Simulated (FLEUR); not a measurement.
Crystal: TbO2.

```
Tb O
1.0
     0.00000    2.61000    2.61000
     2.61000    0.00000    2.61000
     2.61000    2.61000    0.00000
Tb O
1 2
Cartesian
  0.0000 0.0000 0.0000
  3.9150 3.9150 3.9150
  1.3050 1.3050 1.3050
```

Base run:

| Property | Result |
| --- | --- |
| Program | FLEUR MaX-R8.1 (later development tree) |
| Functional | Wu-Cohen GGA |
| Potentials or basis | all-electron |
| Basis | FLAPW |
| Kmax | 4.62 1/bohr |
| k mesh | 7 × 7 × 7 |
| Occupations | fermi-dirac, width 0.05 eV |
| Spin | collinear spin, ferromagnetic start, spin-orbit coupling |
| Starting moments | [6.001, 0.0, 0.0] μB |


The run is repeated on the same cell with these changes: k mesh from 7 × 7 × 7 to 9 × 9 × 9; spin from collinear spin, ferromagnetic start, spin-orbit coupling to collinear spin, ferromagnetic start. What comes out?

Band gap on the k mesh 0.30 eV, indirect (least direct gap 0.36 eV); net moment 6.99 μB per cell; site moments Tb +6.31; O +0.29 μB.

Several settings changed at once, so the effect can't be laid on one alone.

Caveats: the magnetic or orbital state may not be the lowest; without U or exact exchange the f levels are misplaced, which can shift volumes; spin-orbit coupling is added in second variation on a limited number of bands (some runs); spin-orbit coupling is left out, which moves the levels of the heavy elements (some runs).

A k mesh can miss the band edges.

Of two timed runs behind this (inputs of 3 atoms), the shorter took 2.7 min of wall time and the longer 17 min, on one thread of Arm Neoverse V1. Launch command: `inpgen -f crystal.txt -profile fastHighL; fleur_MPI; fleur_MPI (bands)`. The hosts were shared, so the times are rough.
